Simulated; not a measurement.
# ClF5: a trial structure relaxed, part 3 of 4

Where does ClF5 go from the start given, structure listed in a database for this formula (Cmc2_1, No. 36)?

DFT PBE, scalar-relativistic, plane waves, PAW. Earlier steps stand in the parts before.

## Step 4: The relaxation

The input, input.yaml:

```yaml
crystal:
  lattice:
    - [3.3828809863, -3.8597941944, 0.0]
    - [3.3828809863, 3.8597941944, 0.0]
    - [0.0, 0.0, 8.0421072608]
  atoms:
    - { symbol: Cl, position: [0.1799375004, 0.8200624996, 0.3113889347] }
    - { symbol: Cl, position: [0.8200624996, 0.1799375004, 0.8113889347] }
    - { symbol: F, position: [0.4404468108, 0.0644709311, 0.3190615558] }
    - { symbol: F, position: [0.5595531892, 0.9355290689, 0.8190615558] }
    - { symbol: F, position: [0.0644709311, 0.4404468108, 0.8190615558] }
    - { symbol: F, position: [0.9355290689, 0.5595531892, 0.3190615558] }
    - { symbol: F, position: [0.3430586732, 0.6569413268, 0.1685313228] }
    - { symbol: F, position: [0.6569413268, 0.3430586732, 0.6685313228] }
    - { symbol: F, position: [0.329450602, 0.670549398, 0.4545138349] }
    - { symbol: F, position: [0.670549398, 0.329450602, 0.9545138349] }
    - { symbol: F, position: [0.0306352037, 0.9693647963, 0.471441806] }
    - { symbol: F, position: [0.9693647963, 0.0306352037, 0.971441806] }
basis:
  ecutwfc: 420
kpoints:
  mp_grid: { grid: [6, 6, 4] }
hamiltonian:
  xc: pbe
scf:
  occupations: { method: gaussian, width: 0.02 }
output:
  forces: true
  stress: true
  eigenvalues: true
relax:
  adjacent_minimum: "off"
  f_tol: 0.01
  max_steps: 80
  cell: { stress_tol: 0.05 }
```

Launch:

```console
> dft run input.yaml --threads 1 --pin off --max-ram 2560MiB --backend cpu --events-out ev --progress --plain --runs-dir out
```

What it wrote:

```text
Warning: RAYON_NUM_THREADS=1 ignored (pool sized by the plan → 1); use --threads N
Engine: dft, x86_64-unknown-linux-gnu
Pseudopotentials: kind: paw
Pseudopotential: Cl, paw, valence charge 7, recommended cutoff 420 eV (normal), Cl.paw
Pseudopotential: F, paw, valence charge 7, recommended cutoff 420 eV (normal), F.paw
Functional definition: PBE
  parameter kappa = 0.804
  parameter beta = 0.06672455060314922
  exchange = pbe_x(kappa = kappa, mu = beta*pi^2/3)
  correlation = pbe_c(beta = beta)
Crystal: 12 atoms, lattice volume = 210.015 Å³
Basis set: ecut = 420 eV, 4109 PW (Γ), exchange–correlation on 72×72×108 points (8 copies of the dense FFT grid, shifted against one another)
Bands: 54, of which v1, the nominal top of the filled ones, is band 42 counted from 1 (41 counted from 0)
Symmetry: 4 space group operations
Space group: Cmc21 (ITA 36), of the structure as read, at distance tolerance 5.9e-5 Å
k-points: 39 of 144 (time reversal used)
Non-local potential: Cl, projectors of the file, l = 0: 2, l = 1: 2, l = 2: 2
Non-local potential: F, projectors of the file, l = 0: 2, l = 1: 2, l = 2: 1
PAW form: soft (Blöchl's): semilocal exchange-correlation on the pseudo side does not see the compensation charge
PAW one-centre angular grid: Cl, 110 points (default); XC on 64 Gauss nodes
PAW one-centre angular grid: F, 110 points (default); XC on 64 Gauss nodes
Initial density: superposition of atomic densities (neutral atoms: chi_scale 0, normalization atom), corrected by the library's trained network
Initial wavefunctions: pseudopotential atomic-orbital guess
Functional: x = pbe(κ = 0.804, μ = 0.2195149727645171), c = pbe(β = 0.06672455060314922)
SCF iter   1: F=—  HF=-10222.425868 eV  |F-HF|=—  |Δ(HF+E_count)|=         —  Δρ=1.13e-2  dr2=1.96e-1  ethr=1.77e-3  ⟨swp⟩=7.1  Hψ=9455  notcnv=0  defer=45
preconditioner: auto → Resta (q_TF=auto, 2.342 Å⁻¹)  ε∞=3.1  [insulator: Δε(μ)=3.726 eV  Ē_g=16.402 eV  σ=0.020 eV  W_gap=1.00  n_scr=40 (ndim 8)  ℏωp=23.5 eV  f_vac=0.378  D(μ)=0.00/eV (n_scr^D=0)  ε∞_Penn≈3.1]
SCF iter   2: F=—  HF=-10222.391358 eV  |F-HF|=—  |Δ(HF+E_count)|=   3.45e-2  Δρ=7.29e-3  dr2=4.26e-2  ethr=2.33e-4  ⟨swp⟩=3.0  Hψ=3705  notcnv=0  defer=234
SCF iter   3: F=—  HF=-10222.383329 eV  |F-HF|=—  |Δ(HF+E_count)|=   8.03e-3  Δρ=2.79e-3  dr2=7.72e-3  ethr=5.07e-5  ⟨swp⟩=2.0  Hψ=3108  notcnv=0  defer=234
SCF iter   4: F=—  HF=-10222.381881 eV  |F-HF|=—  |Δ(HF+E_count)|=   1.45e-3  Δρ=7.76e-4  dr2=8.19e-4  ethr=9.19e-6  ⟨swp⟩=3.0  Hψ=3716  notcnv=0  defer=234
SCF iter   5: F=—  HF=-10222.381797 eV  |F-HF|=—  |Δ(HF+E_count)|=   8.42e-5  Δρ=4.13e-4  dr2=2.77e-4  ethr=9.75e-7  ⟨swp⟩=2.0  Hψ=3048  notcnv=0  defer=234
SCF iter   6: F=—  HF=-10222.381749 eV  |F-HF|=—  |Δ(HF+E_count)|=   4.81e-5  Δρ=7.77e-5  dr2=1.27e-5  ethr=3.30e-7  ⟨swp⟩=2.8  Hψ=3546  notcnv=0  defer=234
SCF iter   7: F=—  HF=-10222.381776 eV  |F-HF|=—  |Δ(HF+E_count)|=   2.70e-5  Δρ=4.11e-5  dr2=3.07e-6  ethr=1.51e-8  ⟨swp⟩=2.0  Hψ=2808  notcnv=0  defer=234
SCF iter   8: F=—  HF=-10222.381775 eV  |F-HF|=—  |Δ(HF+E_count)|=   3.21e-7  Δρ=1.24e-5  dr2=2.72e-7  ethr=3.65e-9  ⟨swp⟩=2.2  Hψ=3004  notcnv=0  defer=234
SCF iter   9: F=-10222.381776 eV  HF=-10222.381776 eV  |F-HF|=7.15e-9  |Δ(HF+E_count)|=   6.26e-8  Δρ=3.61e-6  dr2=2.55e-8  ethr=1.19e-10  ⟨swp⟩=11.9  Hψ=10181  notcnv=0
SCF 1 converged in 9 iterations: F = -10222.381776 eV  dr2 = 2.55e-8
relax step   1: F+E_penalty+E_count = -10222.38177551 eV  Δ(F+E_penalty+E_count) = +0.000e0 eV  max|allowed force component| = 1.467e-2 eV/Å  Δτ_max = 0.0000 Å  P = +0.181 GPa  Ω = 210.015 Å³  (9 SCF iters, dr2 threshold 1.00e-7 eV, accepted)
[... from here on, the SCF cycles and remarks between the steps are left out, and one step in 2 is shown ...]
relax step   2: F+E_penalty+E_count = -10222.37027690 eV  Δ(F+E_penalty+E_count) = +1.150e-2 eV  max|allowed force component| = 7.787e-3 eV/Å  Δτ_max = 0.0137 Å  P = -0.007 GPa  Ω = 213.609 Å³  energy of the carried Pulay correction = -1.341e-2 eV  (8 SCF iters, dr2 threshold 1.64e-7 eV, accepted)
relax step   4: F+E_penalty+E_count = -10222.37259418 eV  Δ(F+E_penalty+E_count) = -7.688e-4 eV  max|allowed force component| = 5.626e-3 eV/Å  Δτ_max = 0.0132 Å  P = +0.009 GPa  Ω = 213.069 Å³  energy of the carried Pulay correction = -1.141e-2 eV  (11 SCF iters, accepted)
relax step   6: F+E_penalty+E_count = -10222.38558633 eV  Δ(F+E_penalty+E_count) = -1.274e-2 eV  max|allowed force component| = 6.751e-3 eV/Å  Δτ_max = 0.0000 Å  P = +0.122 GPa  Ω = 213.025 Å³  stress off target by 1.67e-1 GPa  SCF on the basis re-selected at this cell (its energy is not comparable with the rows above)  (8 SCF iters)
relax step   8: F+E_penalty+E_count = -10222.37096819 eV  Δ(F+E_penalty+E_count) = +7.993e-3 eV  max|allowed force component| = 1.027e-2 eV/Å  Δτ_max = 0.0080 Å  P = +0.026 GPa  Ω = 217.274 Å³  energy of the carried Pulay correction = -1.673e-2 eV  (8 SCF iters, dr2 threshold 7.89e-9 eV, accepted)
relax step  10: F+E_penalty+E_count = -10222.38906950 eV  Δ(F+E_penalty+E_count) = -1.796e-2 eV  max|allowed force component| = 3.404e-3 eV/Å  Δτ_max = 0.0000 Å  P = +0.066 GPa  Ω = 217.247 Å³  stress off target by 1.10e-1 GPa  SCF on the basis re-selected at this cell (its energy is not comparable with the rows above)  (8 SCF iters)
relax step  12: F+E_penalty+E_count = -10222.39036710 eV  Δ(F+E_penalty+E_count) = -7.782e-3 eV  max|allowed force component| = 3.309e-3 eV/Å  Δτ_max = 0.0000 Å  P = +0.052 GPa  Ω = 219.251 Å³  stress off target by 9.37e-2 GPa  SCF on the basis re-selected at this cell (its energy is not comparable with the rows above)  (7 SCF iters)
relax step  14: F+E_penalty+E_count = -10222.38119238 eV  Δ(F+E_penalty+E_count) = +9.175e-3 eV  max|allowed force component| = 3.748e-3 eV/Å  Δτ_max = 0.0145 Å  P = +0.009 GPa  Ω = 221.921 Å³  energy of the carried Pulay correction = -1.008e-2 eV  (11 SCF iters, accepted)
relax step  16: F+E_penalty+E_count = -10222.38517494 eV  Δ(F+E_penalty+E_count) = +6.808e-3 eV  max|allowed force component| = 3.512e-3 eV/Å  Δτ_max = 0.0164 Å  P = -0.003 GPa  Ω = 223.937 Å³  energy of the carried Pulay correction = -7.377e-3 eV  (8 SCF iters, dr2 threshold 2.58e-8 eV, accepted)
relax step  18: F+E_penalty+E_count = -10222.38844377 eV  Δ(F+E_penalty+E_count) = +4.341e-3 eV  max|allowed force component| = 4.839e-3 eV/Å  Δτ_max = 0.0182 Å  P = -0.010 GPa  Ω = 225.278 Å³  energy of the carried Pulay correction = -4.770e-3 eV  (8 SCF iters, dr2 threshold 1.51e-8 eV, accepted)
relax step  20: F+E_penalty+E_count = -10222.39108406 eV  Δ(F+E_penalty+E_count) = +2.501e-3 eV  max|allowed force component| = 3.080e-3 eV/Å  Δτ_max = 0.0206 Å  P = -0.008 GPa  Ω = 226.115 Å³  energy of the carried Pulay correction = -2.887e-3 eV  (8 SCF iters, dr2 threshold 9.92e-9 eV, accepted)
relax step  22: F+E_penalty+E_count = -10222.39323016 eV  Δ(F+E_penalty+E_count) = +1.203e-3 eV  max|allowed force component| = 3.023e-3 eV/Å  Δτ_max = 0.0207 Å  P = -0.013 GPa  Ω = 226.587 Å³  energy of the carried Pulay correction = -1.564e-3 eV  (9 SCF iters, dr2 threshold 7.80e-9 eV, accepted)
relax step  24: F+E_penalty+E_count = -10222.39450330 eV  Δ(F+E_penalty+E_count) = +4.071e-4 eV  max|allowed force component| = 1.819e-3 eV/Å  Δτ_max = 0.0189 Å  P = -0.003 GPa  Ω = 226.818 Å³  energy of the carried Pulay correction = -7.330e-4 eV  (9 SCF iters, dr2 threshold 7.67e-9 eV, accepted)
relax step  26: F+E_penalty+E_count = -10222.39562982 eV  Δ(F+E_penalty+E_count) = -2.374e-5 eV  max|allowed force component| = 4.100e-3 eV/Å  Δτ_max = 0.0162 Å  P = -0.014 GPa  Ω = 226.919 Å³  energy of the carried Pulay correction = -2.691e-4 eV  (9 SCF iters, dr2 threshold 7.07e-9 eV, accepted)
relax step  28: F+E_penalty+E_count = -10222.39627795 eV  Δ(F+E_penalty+E_count) = -1.443e-4 eV  max|allowed force component| = 7.295e-3 eV/Å  Δτ_max = 0.0135 Å  P = +0.021 GPa  Ω = 226.974 Å³  energy of the carried Pulay correction = -1.139e-4 eV  (9 SCF iters, dr2 threshold 6.40e-9 eV, accepted)
relax step  30: F+E_penalty+E_count = -10222.39654040 eV  Δ(F+E_penalty+E_count) = +8.985e-5 eV  max|allowed force component| = 1.067e-2 eV/Å  Δτ_max = 0.0119 Å  P = -0.033 GPa  Ω = 227.086 Å³  energy of the carried Pulay correction = -3.141e-4 eV  (8 SCF iters, dr2 threshold 1.56e-8 eV, accepted)
relax step  32: F+E_penalty+E_count = -10222.39678619 eV  Δ(F+E_penalty+E_count) = -2.277e-4 eV  max|allowed force component| = 2.058e-3 eV/Å  Δτ_max = 0.0000 Å  P = +0.009 GPa  Ω = 227.087 Å³  stress off target by 5.03e-2 GPa  SCF on the basis re-selected at this cell (its energy is not comparable with the rows above)  (6 SCF iters)
relax step  34: F+E_penalty+E_count = -10222.39741615 eV  Δ(F+E_penalty+E_count) = -6.819e-4 eV  max|allowed force component| = 1.885e-3 eV/Å  Δτ_max = 0.0000 Å  P = +0.007 GPa  Ω = 227.189 Å³  stress off target by 5.01e-2 GPa  SCF on the basis re-selected at this cell (its energy is not comparable with the rows above)  (6 SCF iters)
relax step  36: F+E_penalty+E_count = -10222.39775054 eV  Δ(F+E_penalty+E_count) = -6.396e-4 eV  max|allowed force component| = 2.118e-3 eV/Å  Δτ_max = 0.0000 Å  P = +0.008 GPa  Ω = 227.357 Å³  stress off target by 5.09e-2 GPa  SCF on the basis re-selected at this cell (its energy is not comparable with the rows above)  (6 SCF iters)
relax step  38: F+E_penalty+E_count = -10222.39808728 eV  Δ(F+E_penalty+E_count) = -8.554e-4 eV  max|allowed force component| = 1.881e-3 eV/Å  Δτ_max = 0.0000 Å  P = +0.008 GPa  Ω = 227.576 Å³  stress off target by 4.86e-2 GPa  SCF on the basis re-selected at this cell (its energy is not comparable with the rows above)  (6 SCF iters)
[... 1 line left out ...]
SCF converged after 6 iterations
Free energy (F): -10222.398087 eV
Harris-Foulkes:  -10222.398087 eV  (|F-HF|=2.07e-10)
Internal energy: -10222.398087 eV  (E = F + TS)
E sigma→0 (E₀):  -10222.398087 eV
Fermi energy:    -1.346192 eV
--- Per-component energies (eV) ---
  E_band       = -940.519495
  E_kinetic    = 2366.910428
  E_local      = -9255.141893  (includes V_loc(G=0)·N_el)
  E_nonlocal   = 790.477892
  E_hartree    = 3527.667617
  E_xc         = -1002.239421
  E_vxc        = -1254.239442  (∫ρ·V_xc dr)
  E_paw        = -3314.067788  (= ΣΔE_a)
  E_vpaw       = -643.882056  (= ΣTr[D̂ρ^β])
  E_aug_tail   = 0.020483  (compensation charges beyond the density's cutoff)
  E_ewald      = -3336.025405
  E_smearing   = -0.000000  (= −TS)
  E_closure    = -0.000000  (closes the sum)
  Σ components = -10222.398087   (vs F -10222.398087, Δ=0.00e0)
--- Forces (eV/Å), atoms counted from 1 ---
  atom   1  Cl     0.00000000     0.00148677    -0.00100376
  atom   2  Cl     0.00000000    -0.00148677    -0.00100376
  atom   3  F      0.00188080    -0.00029867    -0.00010975
  atom   4  F     -0.00188080     0.00029867    -0.00010975
  atom   5  F      0.00188080     0.00029867    -0.00010975
  atom   6  F     -0.00188080    -0.00029867    -0.00010975
  atom   7  F      0.00000000    -0.00014767    -0.00000661
  atom   8  F      0.00000000     0.00014767    -0.00000661
  atom   9  F      0.00000000    -0.00038076     0.00089249
  atom  10  F      0.00000000     0.00038076     0.00089249
  atom  11  F      0.00000000    -0.00044829     0.00033582
  atom  12  F      0.00000000     0.00044829     0.00033582
  max |Σ_I F_I| component: 3.10e-6 eV/Å
--- Stress (GPa, compression-positive) ---
        0.048608       0.000000       0.000000
        0.000000      -0.002012       0.000000
        0.000000       0.000000      -0.022620
  P = ⅓ Tr σ = 0.0080 GPa (0.080 kbar)
--- Band table (eV; the first three rows and the last of 39) ---
[... 4 lines left out ...]
--- Relaxed structure (23 steps of the walk, 22 accepted, 15 SCFs on fresh bases) ---
  F+E_penalty+E_count = -10222.39808728 eV   max|allowed force component| = 1.881e-3 eV/Å   (the final SCF, on the basis selected at the relaxed cell)
  cell:  # Å, volume = 227.5759 Å³
    - [3.7103550670076517, -3.986795701067553, 0.0]
    - [3.7103550670076517, 3.986795701067553, 0.0]
    - [0.0, 0.0, 7.692312429510654]
  atoms:
    - { symbol: Cl, position: [0.17857575304908835, 0.8214242469509117, 0.30629741366437563] }
    - { symbol: Cl, position: [0.8214242469509117, 0.17857575304908835, 0.8062974136643751] }
    - { symbol: F, position: [0.4153396155216418, 0.045135126357760263, 0.3155001053033755] }
    - { symbol: F, position: [0.5846603844783583, 0.9548648736422399, 0.8155001053033751] }
    - { symbol: F, position: [0.045135126357760263, 0.4153396155216418, 0.8155001053033751] }
    - { symbol: F, position: [0.9548648736422399, 0.5846603844783583, 0.3155001053033755] }
    - { symbol: F, position: [0.353844672575858, 0.6461553274241418, 0.1794693511178856] }
    - { symbol: F, position: [0.6461553274241418, 0.353844672575858, 0.6794693511178858] }
    - { symbol: F, position: [0.3029545129266351, 0.6970454870733649, 0.4745164587896102] }
    - { symbol: F, position: [0.6970454870733649, 0.3029545129266351, 0.97451645878961] }
    - { symbol: F, position: [0.013644481670931186, 0.9863555183290689, 0.45271557582137767] }
    - { symbol: F, position: [0.9863555183290689, 0.013644481670931186, 0.9527155758213777] }
```

Wall time 22 min (1 thread of Intel Xeon Platinum 8488C (Sapphire Rapids), shared host); peak memory 0.67 GiB.

Relaxation path:

| step | E - E(step 1) (eV/cell) | largest force component (eV/Å) | pressure (GPa) | volume (Å³) |
| --- | --- | --- | --- | --- |
| 1 | 0.0000 | 0.0147 | 0.18 | 210.02 |
| 2 | 0.0115 | 0.0078 | -0.01 | 213.61 |
| 3 | 0.0100 | 0.0060 | 0.01 | 213.24 |
| 4 | 0.0092 | 0.0056 | 0.01 | 213.07 |
| 5 | 0.0089 | 0.0068 | 0.00 | 213.02 |
| 6 | -0.0038 | 0.0068 | 0.12 | 213.02 |
| 7 | 0.0028 | 0.0110 | 0.03 | 215.21 |
| 8 | 0.0108 | 0.0103 | 0.03 | 217.27 |
| 9 | 0.0107 | 0.0040 | -0.02 | 217.25 |
| 10 | -0.0073 | 0.0034 | 0.07 | 217.25 |
| 11 | -0.0008 | 0.0034 | 0.03 | 219.25 |
| 12 | -0.0086 | 0.0033 | 0.05 | 219.25 |
| 13 | 0.0154 | 0.1848 | -0.37 | 223.97 |
| 14 | 0.0006 | 0.0037 | 0.01 | 221.92 |
| 15 | -0.0102 | 0.0048 | 0.04 | 221.92 |
| 16 | -0.0034 | 0.0035 | 0.00 | 223.94 |
| 17 | -0.0110 | 0.0035 | 0.02 | 223.94 |
| 18 | -0.0067 | 0.0048 | -0.01 | 225.28 |
| 19 | -0.0118 | 0.0050 | 0.00 | 225.28 |
| 20 | -0.0093 | 0.0031 | -0.01 | 226.12 |
| 21 | -0.0127 | 0.0032 | 0.00 | 226.12 |
| 22 | -0.0115 | 0.0030 | -0.01 | 226.59 |
| 23 | -0.0131 | 0.0031 | -0.01 | 226.59 |
| 24 | -0.0127 | 0.0018 | 0.00 | 226.82 |
| 25 | -0.0138 | 0.0021 | 0.00 | 226.82 |
| 26 | -0.0139 | 0.0041 | -0.01 | 226.92 |
| 27 | -0.0144 | 0.0041 | -0.01 | 226.92 |
| 28 | -0.0145 | 0.0073 | 0.02 | 226.97 |
| 29 | -0.0149 | 0.0074 | 0.02 | 226.97 |
| 30 | -0.0148 | 0.0107 | -0.03 | 227.09 |
| 31 | -0.0148 | 0.0023 | 0.01 | 227.09 |
| 32 | -0.0150 | 0.0021 | 0.01 | 227.09 |
| 33 | -0.0150 | 0.0021 | 0.00 | 227.19 |
| 34 | -0.0156 | 0.0019 | 0.01 | 227.19 |
| 35 | -0.0153 | 0.0023 | 0.01 | 227.36 |
| 36 | -0.0160 | 0.0021 | 0.01 | 227.36 |
| 37 | -0.0155 | 0.0017 | 0.00 | 227.58 |
| 38 | -0.0163 | 0.0019 | 0.01 | 227.58 |

Step 1 is the start. Steps 6, 10, 12, 15, 17, 19, 21, 23 and more each repeat the geometry before them on a plane-wave basis chosen anew, so the energy can jump there without any move. Step 13 was tried and not accepted. The walk judges its steps with a correction for the finite basis (Pulay term) that this column leaves out, so accepted steps can climb here and lower ones be refused.

Lengths and angles in the start's conventional setting:

|  | before | after | change |
| --- | --- | --- | --- |
| a (Å) | 6.766 | 7.421 | +9.7 % |
| b (Å) | 7.720 | 7.974 | +3.3 % |
| c (Å) | 8.042 | 7.692 | -4.3 % |
| volume (Å³/atom) | 17.50 | 18.96 | +8.4 % |
| shortest distance (Å) | 1.630 | 1.630 | 0.0 % |
| space group (0.01 Å) | Cmc2_1 | Cmc2_1 | same |

The end holds layers, chains or molecules that no bond joins, and this functional has no dispersion term, so the space between them comes out too large.

Forces and stress were held to the start's 4 operations: a distortion of lower symmetry was not tested.

(Part 3 of 4 ends here.)
